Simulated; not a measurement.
# NiO2: a trial structure relaxed, part 4 of 4

Where does this trial cell of NiO2 go when cell and atoms are let free, and does the end survive a random kick?

DFT PBE, scalar-relativistic, plane waves, PAW. Earlier steps stand in the parts before.

### Step 6. Kicked and relaxed without symmetry

Atoms are moved at random (σ = 0.1 Å a coordinate) and the cell is strained at random (σ = 1.5 % a component).

input.yaml

```yaml
crystal:
  lattice:
    - [1.4243506791, -2.4438749808, 0.0140328447]
    - [-4.1811584371, -2.390820186, 0.0329390232]
    - [0.0025088859, 1.6612518085, -5.1696972874]
  atoms:
    - { symbol: Ni, position: [0.9711615595, 1.0114835981, 0.9971929] }
    - { symbol: Ni, position: [0.5268344192, 0.4715182814, 0.0119309047] }
    - { symbol: O, position: [0.9503641158, 0.6576865804, 0.822670411] }
    - { symbol: O, position: [0.4192981888, 0.1352266339, 0.8311918998] }
    - { symbol: O, position: [0.6170106322, 0.8620415411, 0.1664277002] }
    - { symbol: O, position: [0.0153310845, 0.3620433651, 0.1705861844] }
basis:
  ecutwfc: 420
kpoints:
  mp_grid: { grid: [6, 4, 6] }
hamiltonian:
  xc: pbe
scf:
  occupations: { method: gaussian, width: 0.1 }
  lower_state_search: "off"
output:
  forces: true
  stress: true
  eigenvalues: true
relax:
  adjacent_minimum: "off"
  f_tol: 0.025
  max_steps: 60
  cell: { stress_tol: 0.25 }
```

The run is started by

```sh
dft run input.yaml --threads 1 --pin off --max-ram 2560MiB --backend cpu --events-out ev --progress --plain --runs-dir out
```

Log:

```text
Warning: RAYON_NUM_THREADS=1 ignored (pool sized by the plan → 1); use --threads N
Engine: dft, aarch64-unknown-linux-gnu
Pseudopotentials: kind: paw
Pseudopotential: Ni, paw, valence charge 18, recommended cutoff 420 eV (normal), Ni.paw
Pseudopotential: O, paw, valence charge 6, recommended cutoff 420 eV (normal), O.paw
Functional definition: PBE
  parameter kappa = 0.804
  parameter beta = 0.06672455060314922
  exchange = pbe_x(kappa = kappa, mu = beta*pi^2/3)
  correlation = pbe_c(beta = beta)
Crystal: 6 atoms, lattice volume = 70.254 Å³
Basis set: ecut = 420 eV, 1367 PW (Γ), exchange–correlation on 40×72×80 points (8 copies of the dense FFT grid, shifted against one another)
Bands: 36, of which v1, the nominal top of the filled ones, is band 30 counted from 1 (29 counted from 0)
Symmetry: 1 space group operations
Space group: P1 (ITA 1), of the structure as read, at distance tolerance 4.1e-5 Å
k-points: 76 of 144 (time reversal used)
Non-local potential: Ni, projectors of the file, l = 0: 3, l = 1: 2, l = 2: 3, l = 3: 1
Non-local potential: O, projectors of the file, l = 0: 2, l = 1: 2, l = 2: 1
PAW form: soft (Blöchl's): semilocal exchange-correlation on the pseudo side does not see the compensation charge
PAW one-centre angular grid: Ni, 590 points (default); XC on 64 Gauss nodes
PAW one-centre angular grid: O, 110 points (default); XC on 64 Gauss nodes
Initial density: superposition of atomic densities (neutral atoms: chi_scale 0, normalization atom), corrected by the library's trained network
Initial wavefunctions: pseudopotential atomic-orbital guess
Functional: x = pbe(κ = 0.804, μ = 0.2195149727645171), c = pbe(β = 0.06672455060314922)
SCF iter   1: F=—  HF=-13941.350732 eV  |F-HF|=—  |Δ(HF+E_count)|=         —  Δρ=1.70e-2  dr2=1.14e-1  ethr=1.77e-3  ⟨swp⟩=5.9  Hψ=10978  notcnv=0
preconditioner: auto → Resta (q_TF=auto, 2.657 Å⁻¹)  ε∞=8.5  [insulator: Δε(μ)=0.662 eV  Ē_g=10.717 eV  σ=0.100 eV  W_gap=1.00  n_scr=22 (ndim 8)  ℏωp=29.4 eV  f_vac=0.298  D(μ)=0.00/eV (n_scr^D=0)  ε∞_Penn≈8.5]
SCF iter   2: F=—  HF=-13941.357763 eV  |F-HF|=—  |Δ(HF+E_count)|=   7.03e-3  Δρ=1.94e-2  dr2=1.68e-1  ethr=1.90e-4  ⟨swp⟩=2.9  Hψ=5757  notcnv=0  defer=122
SCF iter   3: F=—  HF=-13941.338252 eV  |F-HF|=—  |Δ(HF+E_count)|=   1.95e-2  Δρ=6.43e-3  dr2=1.78e-2  ethr=1.90e-4  ⟨swp⟩=2.6  Hψ=4472  notcnv=0  defer=122
SCF iter   4: F=—  HF=-13941.337018 eV  |F-HF|=—  |Δ(HF+E_count)|=   1.23e-3  Δρ=3.57e-3  dr2=9.08e-3  ethr=2.97e-5  ⟨swp⟩=1.0  Hψ=2614  notcnv=0  defer=122
SCF iter   5: F=—  HF=-13941.336151 eV  |F-HF|=—  |Δ(HF+E_count)|=   8.67e-4  Δρ=1.36e-3  dr2=1.20e-3  ethr=1.51e-5  ⟨swp⟩=1.0  Hψ=2614  notcnv=0  defer=122
SCF iter   6: F=—  HF=-13941.336065 eV  |F-HF|=—  |Δ(HF+E_count)|=   8.62e-5  Δρ=9.35e-4  dr2=6.29e-4  ethr=2.00e-6  ⟨swp⟩=2.2  Hψ=3754  notcnv=0  defer=122
SCF iter   7: F=—  HF=-13941.336015 eV  |F-HF|=—  |Δ(HF+E_count)|=   5.01e-5  Δρ=4.69e-4  dr2=2.35e-4  ethr=1.05e-6  ⟨swp⟩=1.0  Hψ=2617  notcnv=0  defer=122
SCF iter   8: F=—  HF=-13941.335984 eV  |F-HF|=—  |Δ(HF+E_count)|=   3.12e-5  Δρ=2.70e-4  dr2=8.14e-5  ethr=3.92e-7  ⟨swp⟩=2.4  Hψ=3959  notcnv=0  defer=122
SCF iter   9: F=—  HF=-13941.335973 eV  |F-HF|=—  |Δ(HF+E_count)|=   1.08e-5  Δρ=1.25e-4  dr2=1.44e-5  ethr=1.36e-7  ⟨swp⟩=2.5  Hψ=4020  notcnv=0  defer=122
SCF iter  10: F=—  HF=-13941.335975 eV  |F-HF|=—  |Δ(HF+E_count)|=   1.63e-6  Δρ=9.94e-5  dr2=6.71e-6  ethr=2.41e-8  ⟨swp⟩=2.3  Hψ=4067  notcnv=0  defer=122
SCF iter  11: F=—  HF=-13941.335976 eV  |F-HF|=—  |Δ(HF+E_count)|=   1.36e-6  Δρ=4.91e-5  dr2=1.38e-6  ethr=1.12e-8  ⟨swp⟩=3.0  Hψ=4125  notcnv=0  defer=122
SCF iter  12: F=—  HF=-13941.335977 eV  |F-HF|=—  |Δ(HF+E_count)|=   3.38e-7  Δρ=4.78e-5  dr2=1.17e-6  ethr=2.30e-9  ⟨swp⟩=2.0  Hψ=3976  notcnv=0  defer=122
SCF iter  13: F=-13941.335977 eV  HF=-13941.335977 eV  |F-HF|=2.98e-8  |Δ(HF+E_count)|=   1.40e-8  Δρ=1.19e-5  dr2=8.91e-8  ethr=1.67e-10  ⟨swp⟩=9.9  Hψ=12506  notcnv=0
SCF 1 converged in 13 iterations: F = -13941.335977 eV  dr2 = 8.91e-8
relax step   1: F+E_penalty+E_count = -13941.33597655 eV  Δ(F+E_penalty+E_count) = +0.000e0 eV  max|allowed force component| = 1.092e1 eV/Å  Δτ_max = 0.0000 Å  P = +22.220 GPa  Ω = 70.254 Å³  (13 SCF iters, dr2 threshold 1.00e-7 eV, accepted)
Crystal: 6 atoms, lattice volume = 70.763 Å³
Basis set: ecut = 420 eV, 1375 PW (Γ), exchange–correlation on 40×72×80 points (8 copies of the dense FFT grid, shifted against one another)
Initial density: handed on by an earlier stage of this run
Initial wavefunctions: those handed on with the density
iter 1 solved again at ethr=7.33e-4 eV; its pass at ethr=3.10e-3 eV (dr2=4.40e-1 eV) is discarded
SCF iter   1: F=—  HF=-13942.632838 eV  |F-HF|=—  |Δ(HF+E_count)|=         —  Δρ=3.59e-2  dr2=4.42e-1  ethr=7.33e-4  ⟨swp⟩=1.0  Hψ=13750  notcnv=0
preconditioner: auto → Resta (q_TF=auto, 2.654 Å⁻¹)  ε∞=8.7  [insulator: Δε(μ)=0.852 eV  Ē_g=10.550 eV  σ=0.100 eV  W_gap=1.00  n_scr=22 (ndim 8)  ℏωp=29.3 eV  f_vac=0.290  D(μ)=0.00/eV (n_scr^D=0)  ε∞_Penn≈8.7]
SCF iter   2: F=—  HF=-13942.670279 eV  |F-HF|=—  |Δ(HF+E_count)|=   3.74e-2  Δρ=2.94e-2  dr2=3.58e-1  ethr=7.33e-4  ⟨swp⟩=2.7  Hψ=4652  notcnv=0
SCF iter   3: F=—  HF=-13942.637880 eV  |F-HF|=—  |Δ(HF+E_count)|=   3.24e-2  Δρ=1.55e-2  dr2=6.43e-2  ethr=5.97e-4  ⟨swp⟩=2.7  Hψ=4591  notcnv=0  defer=129
SCF iter   4: F=—  HF=-13942.648680 eV  |F-HF|=—  |Δ(HF+E_count)|=   1.08e-2  Δρ=1.26e-2  dr2=8.30e-2  ethr=1.07e-4  ⟨swp⟩=2.8  Hψ=4770  notcnv=0  defer=129
SCF iter   5: F=—  HF=-13942.643134 eV  |F-HF|=—  |Δ(HF+E_count)|=   5.55e-3  Δρ=2.45e-3  dr2=2.19e-3  ethr=1.07e-4  ⟨swp⟩=2.0  Hψ=2893  notcnv=0  defer=129
SCF iter   6: F=—  HF=-13942.643506 eV  |F-HF|=—  |Δ(HF+E_count)|=   3.72e-4  Δρ=2.13e-3  dr2=2.37e-3  ethr=3.64e-6  ⟨swp⟩=2.0  Hψ=3905  notcnv=0  defer=129
SCF iter   7: F=—  HF=-13942.643311 eV  |F-HF|=—  |Δ(HF+E_count)|=   1.95e-4  Δρ=4.54e-4  dr2=8.40e-5  ethr=3.64e-6  ⟨swp⟩=2.0  Hψ=3275  notcnv=0  defer=129
SCF iter   8: F=—  HF=-13942.643367 eV  |F-HF|=—  |Δ(HF+E_count)|=   5.65e-5  Δρ=4.69e-4  dr2=1.67e-4  ethr=1.40e-7  ⟨swp⟩=2.0  Hψ=4135  notcnv=0  defer=129
SCF iter   9: F=—  HF=-13942.643355 eV  |F-HF|=—  |Δ(HF+E_count)|=   1.20e-5  Δρ=1.53e-4  dr2=1.36e-5  ethr=1.40e-7  ⟨swp⟩=2.6  Hψ=3892  notcnv=0  defer=129
SCF iter  10: F=—  HF=-13942.643356 eV  |F-HF|=—  |Δ(HF+E_count)|=   3.97e-7  Δρ=5.21e-5  dr2=2.32e-6  ethr=2.27e-8  ⟨swp⟩=2.0  Hψ=4043  notcnv=0  defer=129
SCF iter  11: F=—  HF=-13942.643356 eV  |F-HF|=—  |Δ(HF+E_count)|=   5.19e-7  Δρ=4.39e-5  dr2=1.29e-6  ethr=3.86e-9  ⟨swp⟩=2.4  Hψ=4017  notcnv=0  defer=129
SCF iter  12: F=-13942.643356 eV  HF=-13942.643356 eV  |F-HF|=2.01e-7  |Δ(HF+E_count)|=   1.38e-8  Δρ=2.08e-5  dr2=2.59e-7  ethr=1.00e-9  ⟨swp⟩=8.5  Hψ=13525  notcnv=0
SCF 2 converged in 12 iterations: F = -13942.643356 eV  dr2 = 2.59e-7
relax step   2: F+E_penalty+E_count = -13942.64335603 eV  Δ(F+E_penalty+E_count) = -1.307e0 eV  max|allowed force component| = 6.023e0 eV/Å  Δτ_max = 0.0769 Å  P = +10.309 GPa  Ω = 70.763 Å³  energy of the carried Pulay correction = -2.383e-3 eV  (12 SCF iters, dr2 threshold 6.00e-7 eV, accepted)
Crystal: 6 atoms, lattice volume = 71.373 Å³
Basis set: ecut = 420 eV, 1393 PW (Γ), exchange–correlation on 40×72×80 points (8 copies of the dense FFT grid, shifted against one another)
iter 1 solved again at ethr=1.40e-3 eV; its pass at ethr=3.10e-3 eV (dr2=8.37e-1 eV) is discarded
SCF iter   1: F=—  HF=-13943.474257 eV  |F-HF|=—  |Δ(HF+E_count)|=         —  Δρ=5.15e-2  dr2=8.36e-1  ethr=1.40e-3  ⟨swp⟩=1.3  Hψ=15570  notcnv=0
preconditioner: auto → Resta (q_TF=auto, 2.650 Å⁻¹)  ε∞=8.9  [insulator: Δε(μ)=1.109 eV  Ē_g=10.361 eV  σ=0.100 eV  W_gap=1.00  n_scr=24 (ndim 8)  ℏωp=29.2 eV  f_vac=0.284  D(μ)=0.00/eV (n_scr^D=0)  ε∞_Penn≈8.9]
SCF iter   2: F=—  HF=-13943.595041 eV  |F-HF|=—  |Δ(HF+E_count)|=   1.21e-1  Δρ=4.47e-2  dr2=9.71e-1  ethr=1.39e-3  ⟨swp⟩=3.3  Hψ=5078  notcnv=0  defer=2
SCF iter   3: F=—  HF=-13943.502317 eV  |F-HF|=—  |Δ(HF+E_count)|=   9.27e-2  Δρ=2.19e-2  dr2=1.05e-1  ethr=1.39e-3  ⟨swp⟩=2.8  Hψ=3951  notcnv=0  defer=140
SCF iter   4: F=—  HF=-13943.533184 eV  |F-HF|=—  |Δ(HF+E_count)|=   3.09e-2  Δρ=1.91e-2  dr2=1.90e-1  ethr=1.74e-4  ⟨swp⟩=2.0  Hψ=4377  notcnv=0  defer=144
SCF iter   5: F=—  HF=-13943.517115 eV  |F-HF|=—  |Δ(HF+E_count)|=   1.61e-2  Δρ=3.10e-3  dr2=4.47e-3  ethr=1.74e-4  ⟨swp⟩=2.0  Hψ=3572  notcnv=0  defer=145
SCF iter   6: F=—  HF=-13943.517324 eV  |F-HF|=—  |Δ(HF+E_count)|=   2.09e-4  Δρ=2.28e-3  dr2=2.44e-3  ethr=7.45e-6  ⟨swp⟩=2.6  Hψ=4772  notcnv=0  defer=145
SCF iter   7: F=—  HF=-13943.517211 eV  |F-HF|=—  |Δ(HF+E_count)|=   1.13e-4  Δρ=9.30e-4  dr2=4.03e-4  ethr=4.07e-6  ⟨swp⟩=2.1  Hψ=3435  notcnv=0  defer=145
SCF iter   8: F=—  HF=-13943.517313 eV  |F-HF|=—  |Δ(HF+E_count)|=   1.02e-4  Δρ=4.12e-4  dr2=1.02e-4  ethr=6.72e-7  ⟨swp⟩=2.2  Hψ=4829  notcnv=0  defer=145
SCF iter   9: F=—  HF=-13943.517317 eV  |F-HF|=—  |Δ(HF+E_count)|=   3.46e-6  Δρ=2.20e-4  dr2=2.97e-5  ethr=1.70e-7  ⟨swp⟩=1.0  Hψ=2584  notcnv=0  defer=145
SCF iter  10: F=—  HF=-13943.517319 eV  |F-HF|=—  |Δ(HF+E_count)|=   2.70e-6  Δρ=7.72e-5  dr2=4.77e-6  ethr=4.95e-8  ⟨swp⟩=2.1  Hψ=4226  notcnv=0  defer=145
SCF iter  11: F=—  HF=-13943.517321 eV  |F-HF|=—  |Δ(HF+E_count)|=   1.66e-6  Δρ=3.94e-5  dr2=1.22e-6  ethr=7.95e-9  ⟨swp⟩=1.8  Hψ=3432  notcnv=0  defer=145
SCF iter  12: F=-13943.517322 eV  HF=-13943.517322 eV  |F-HF|=1.42e-7  |Δ(HF+E_count)|=   8.03e-7  Δρ=2.26e-5  dr2=3.36e-7  ethr=1.00e-9  ⟨swp⟩=11.3  Hψ=14372  notcnv=0
SCF 3 converged in 12 iterations: F = -13943.517322 eV  dr2 = 3.36e-7
relax step   3: F+E_penalty+E_count = -13943.51732161 eV  Δ(F+E_penalty+E_count) = -8.740e-1 eV  max|allowed force component| = 7.891e-2 eV/Å  Δτ_max = 0.1495 Å  P = -0.170 GPa  Ω = 71.373 Å³  energy of the carried Pulay correction = -5.222e-3 eV  (12 SCF iters, dr2 threshold 6.00e-7 eV, accepted)
[... 14 lines left out ...]
relax step   4: F+E_penalty+E_count = -13943.52514278 eV  Δ(F+E_penalty+E_count) = -7.821e-3 eV  max|allowed force component| = 5.425e-2 eV/Å  Δτ_max = 0.0414 Å  P = +0.091 GPa  Ω = 71.231 Å³  energy of the carried Pulay correction = -4.562e-3 eV  (9 SCF iters, dr2 threshold 6.00e-7 eV, accepted)
[... 13 lines left out ...]
relax step   5: F+E_penalty+E_count = -13943.52647104 eV  Δ(F+E_penalty+E_count) = -1.328e-3 eV  max|allowed force component| = 3.261e-3 eV/Å  Δτ_max = 0.0169 Å  P = -0.024 GPa  Ω = 71.215 Å³  energy of the carried Pulay correction = -4.491e-3 eV  (8 SCF iters, dr2 threshold 3.39e-7 eV, accepted)
Initial wavefunctions: pseudopotential atomic-orbital guess (no wavefunctions were taken with the density)
iter 1 solved again at ethr=1.55e-7 eV; its pass at ethr=3.10e-3 eV (dr2=9.32e-5 eV) is discarded
SCF iter   1: F=—  HF=-13943.525042 eV  |F-HF|=—  |Δ(HF+E_count)|=         —  Δρ=5.79e-4  dr2=8.11e-6  ethr=1.55e-7  ⟨swp⟩=3.9  Hψ=19369  notcnv=0
preconditioner: auto → Resta (q_TF=auto, 2.651 Å⁻¹)  ε∞=8.9  [insulator: Δε(μ)=1.122 eV  Ē_g=10.369 eV  σ=0.100 eV  W_gap=1.00  n_scr=22 (ndim 8)  ℏωp=29.2 eV  f_vac=0.282  D(μ)=0.00/eV (n_scr^D=0)  ε∞_Penn≈8.9]
SCF iter   2: F=—  HF=-13943.529961 eV  |F-HF|=—  |Δ(HF+E_count)|=   4.92e-3  Δρ=2.93e-4  dr2=2.24e-6  ethr=1.35e-8  ⟨swp⟩=3.0  Hψ=5660  notcnv=0
SCF iter   3: F=—  HF=-13943.531991 eV  |F-HF|=—  |Δ(HF+E_count)|=   2.03e-3  Δρ=1.25e-4  dr2=7.00e-6  ethr=3.74e-9  ⟨swp⟩=2.8  Hψ=4882  notcnv=0  recentre
SCF iter   4: F=—  HF=-13943.532056 eV  |F-HF|=—  |Δ(HF+E_count)|=   6.51e-5  Δρ=3.50e-5  dr2=4.40e-7  ethr=3.74e-9  ⟨swp⟩=2.0  Hψ=4081  notcnv=0
SCF iter   5: F=—  HF=-13943.532066 eV  |F-HF|=—  |Δ(HF+E_count)|=   1.02e-5  Δρ=1.84e-5  dr2=2.04e-7  ethr=7.33e-10  ⟨swp⟩=2.3  Hψ=4043  notcnv=0
SCF iter   6: F=—  HF=-13943.532066 eV  |F-HF|=—  |Δ(HF+E_count)|=   9.92e-8  Δρ=5.49e-6  dr2=1.43e-8  ethr=3.40e-10  ⟨swp⟩=1.0  Hψ=2736  notcnv=0
SCF iter   7: F=—  HF=-13943.532066 eV  |F-HF|=—  |Δ(HF+E_count)|=   1.50e-7  Δρ=5.96e-6  dr2=1.90e-8  ethr=2.38e-11  ⟨swp⟩=2.2  Hψ=3979  notcnv=0
SCF iter   8: F=—  HF=-13943.532067 eV  |F-HF|=—  |Δ(HF+E_count)|=   3.94e-8  Δρ=2.42e-6  dr2=3.40e-9  ethr=2.38e-11  ⟨swp⟩=2.0  Hψ=3244  notcnv=0
SCF iter   9: F=—  HF=-13943.532067 eV  |F-HF|=—  |Δ(HF+E_count)|=   3.98e-9  Δρ=1.69e-6  dr2=2.22e-9  ethr=2.50e-12  ⟨swp⟩=5.1  Hψ=9570  notcnv=0
SCF iter  10: F=-13943.532067 eV  HF=-13943.532067 eV  |F-HF|=6.00e-10  |Δ(HF+E_count)|=  6.55e-10  Δρ=7.37e-7  dr2=4.05e-10  ethr=2.50e-12  ⟨swp⟩=4.1  Hψ=8930  notcnv=0
SCF 6 converged in 10 iterations: F = -13943.532067 eV  dr2 = 4.05e-10
relax step   6: F+E_penalty+E_count = -13943.53206651 eV  Δ(F+E_penalty+E_count) = -5.595e-3 eV  max|allowed force component| = 2.913e-3 eV/Å  Δτ_max = 0.0000 Å  P = +0.142 GPa  Ω = 71.215 Å³  stress off target by 2.44e-1 GPa  SCF on the basis re-selected at this cell (its energy is not comparable with the rows above)  (10 SCF iters)
basis re-selected at this cell: Δ(F+E_penalty+E_count) = -5.595e-3 eV, ΔP = +0.166 GPa vs the last step (what re-selecting the basis moved, of the pressure what is left beyond the Pulay correction that the steps carried, after the strain that the cell walked since its last selection, with what the two solves' SCF thresholds leave and, on support functions, any second-order correction that the steps lacked; it is no measure of the basis error at this ecutwfc). This SCF's stress stands 2.44e-1 GPa from its target on what of the cell is left free (relax.cell.stress_tol is 2.50e-1 GPa) and its largest allowed force component is 2.91e-3 eV/Å (relax.f_tol is 2.50e-2 eV/Å): within both
SCF converged after 10 iterations
Free energy (F): -13943.532067 eV
Harris-Foulkes:  -13943.532067 eV  (|F-HF|=6.00e-10)
Internal energy: -13943.532067 eV  (E = F + TS)
E sigma→0 (E₀):  -13943.532067 eV
Fermi energy:    5.940326 eV
--- Per-component energies (eV) ---
  E_band       = -1113.589624
  E_kinetic    = 1245.733717
  E_local      = -13845.522512  (includes V_loc(G=0)·N_el)
  E_nonlocal   = 1444.151271
  E_hartree    = 5892.129031
  E_xc         = -461.567821
  E_vxc        = -591.087005  (∫ρ·V_xc dr)
  E_paw        = -3868.324706  (= ΣΔE_a)
  E_vpaw       = -1151.130334  (= ΣTr[D̂ρ^β])
  E_aug_tail   = 0.009604  (compensation charges beyond the density's cutoff)
  E_ewald      = -4350.140651
  E_smearing   = -0.000000  (= −TS)
  E_closure    = 0.000000  (closes the sum)
  Σ components = -13943.532067   (vs F -13943.532067, Δ=0.00e0)
--- Forces (eV/Å), atoms counted from 1 ---
  atom   1  Ni    -0.00002705     0.00143863    -0.00000312
  atom   2  Ni    -0.00110305     0.00051654     0.00050445
  atom   3  O     -0.00072162     0.00045893    -0.00291222
  atom   4  O     -0.00064691    -0.00005412    -0.00245787
  atom   5  O      0.00095085    -0.00127488     0.00255401
  atom   6  O      0.00154794    -0.00108524     0.00231698
  max |Σ_I F_I| component: 2.23e-6 eV/Å
--- Stress (GPa, compression-positive) ---
        0.145927       0.099688       0.000764
        0.099688       0.139896       0.013656
        0.000764       0.013656       0.139287
  P = ⅓ Tr σ = 0.1417 GPa (1.417 kbar)
--- Band table (eV; the first three rows and the last of 76) ---
  k-point 0: bands = ["-98.7173", "-98.7132", "-59.1987", "-59.1647", "-59.1536", "-59.1526", "-58.8657", "-58.8590", "-14.0035", "-12.1788", "-12.0952", "-11.6866", "-1.0139", "-0.0043", "0.0512", "0.0554", "0.7522", "0.9348", "1.6993", "2.7515", "3.3748", "3.3783", "3.6587", "3.7264", "3.8412", "4.3863", "4.3906", "4.4214", "4.4298", "5.1371", "6.9577", "7.5692", "7.6801", "7.6826", "12.7043", "16.3771"]
  k-point 1: bands = ["-98.7173", "-98.7132", "-59.1987", "-59.1648", "-59.1536", "-59.1526", "-58.8657", "-58.8590", "-13.9968", "-12.1819", "-12.0915", "-11.6994", "-1.0282", "0.0519", "0.0559", "0.0634", "0.7544", "0.9125", "1.7344", "2.7462", "3.3749", "3.3784", "3.6685", "3.7264", "3.8390", "4.2549", "4.3836", "4.3884", "4.4159", "5.1939", "6.9903", "7.5747", "7.6821", "7.6836", "12.9701", "16.1812"]
  k-point 2: bands = ["-98.7173", "-98.7132", "-59.1987", "-59.1648", "-59.1536", "-59.1526", "-58.8657", "-58.8590", "-13.9831", "-12.1874", "-12.0848", "-11.7250", "-1.0563", "0.0532", "0.0568", "0.2088", "0.7588", "0.8727", "1.7996", "2.7361", "3.3751", "3.3786", "3.6918", "3.7265", "3.8326", "3.9447", "4.3780", "4.3848", "4.4041", "5.2625", "7.0558", "7.5858", "7.6855", "7.6861", "13.6789", "15.5634"]
  k-point 75: bands = ["-98.7133", "-98.7132", "-59.1994", "-59.1990", "-59.1643", "-59.1638", "-58.8591", "-58.8590", "-12.1929", "-12.1835", "-12.0929", "-12.0829", "-1.0722", "-1.0135", "0.7544", "0.7655", "0.8473", "0.9421", "1.7038", "1.8292", "2.7407", "2.7558", "3.6266", "3.7245", "3.7265", "3.7266", "3.8267", "3.8425", "4.3904", "4.4231", "6.9665", "7.0772", "7.5702", "7.5919", "17.1813", "17.7946"]
--- Relaxed structure (5 steps of the walk, 5 accepted, 1 SCFs on fresh bases) ---
  F+E_penalty+E_count = -13943.53206651 eV   max|allowed force component| = 2.913e-3 eV/Å   (the final SCF, on the basis selected at the relaxed cell)
  cell:  # Å, volume = 71.2154 Å³
    - [1.4112891380583092, -2.4431955480225995, 0.004384020301009513]
    - [-4.229278715416453, -2.4403208865058854, 0.049811986822161605]
    - [0.0418392159271813, 1.663254743805966, -5.180231036477513]
  atoms:
    - { symbol: Ni, position: [1.0000130499528388, 1.0000027152396798, 1.0000013129913852] }
    - { symbol: Ni, position: [0.5000111769469817, 0.49999763917525203, 7.858904082528803e-7] }
    - { symbol: O, position: [0.9078400413887332, 0.6322205201408073, 0.8177135257395265] }
    - { symbol: O, position: [0.4078299093166667, 0.1322189428824361, 0.8177186463364611] }
    - { symbol: O, position: [0.5921558379524515, 0.8677759965035581, 0.18228297954180517] }
    - { symbol: O, position: [0.09214998444232637, 0.3677841860582672, 0.1822827496004131] }
```

It took 2.1 min on 1 thread of Arm Neoverse V2, shared host; peak memory 0.4 GiB.

Relaxation path:

```
step  energy from step 1 (eV/cell)  largest force component (eV/Å)  pressure (GPa)  volume (Å³)
   1                        0.0000                         10.9183           22.22        70.25
   2                       -1.3074                          6.0234           10.31        70.76
   3                       -2.1813                          0.0789           -0.17        71.37
   4                       -2.1892                          0.0543            0.09        71.23
   5                       -2.1905                          0.0033           -0.02        71.22
   6                       -2.1961                          0.0029            0.14        71.22
```

Step 1 is the start. Step 6 repeats the geometry before it on a plane-wave basis chosen anew for that cell, so its energy need not be comparable with the rows above.

|  | before | after | change |
| --- | --- | --- | --- |
| a (Å) | 2.829 | 2.822 | -0.3 % |
| b (Å) | 4.817 | 4.883 | +1.4 % |
| c (Å) | 5.430 | 5.441 | +0.2 % |
| α (°) | 99.14 | 99.74 | +0.6 % |
| β (°) | 105.59 | 105.21 | -0.4 % |
| γ (°) | 90.47 | 90.03 | -0.5 % |
| volume (Å³/atom) | 11.71 | 11.87 | +1.4 % |
| shortest distance (Å) | 1.564 | 1.881 | +20.3 % |
| space group (0.01 Å) | P1 | P-1 | changed |

Against the unmoved cell on the same mesh the energy changed by +0.2 meV/atom and the volume by -2.9 %. At a tolerance of 0.1 Å, which suits this loose relaxation, its space group is C2/m.

### Step 7. Results

This closing draws on all 4 parts. Changes of volume or cell count from the first structure of part 1.

| quantity | value |
| --- | --- |
| symmetry at the end (tolerance 0.02 Å) | space group R-3m (No. 166) |
| conventional cell | a = 2.821 Å, b = 2.821 Å, c = 15.960 Å, α = 90.00°, β = 90.00°, γ = 120.00° |
| volume | 12.22 Å³/atom |
| energy over the elements (uncorrected; H, N, O, F and Cl as molecules) | -0.70 eV/atom |
| gap on the mesh | 1.15 eV |

**Reading.** The symmetry goes from space group C2/m (No. 12) to space group R-3m (No. 166), and the volume per atom grows by 18.1 % from the first guess. It lies below the elements, which doesn't yet make it stable: competing phases were not computed in this session. The kick test gives no clear verdict at this accuracy. Where a structure here is layered, its layers are held mostly by dispersion, which this level lacks, so their spacing and the stiffness across them are unreliable there. Other magnetic orders were not searched.
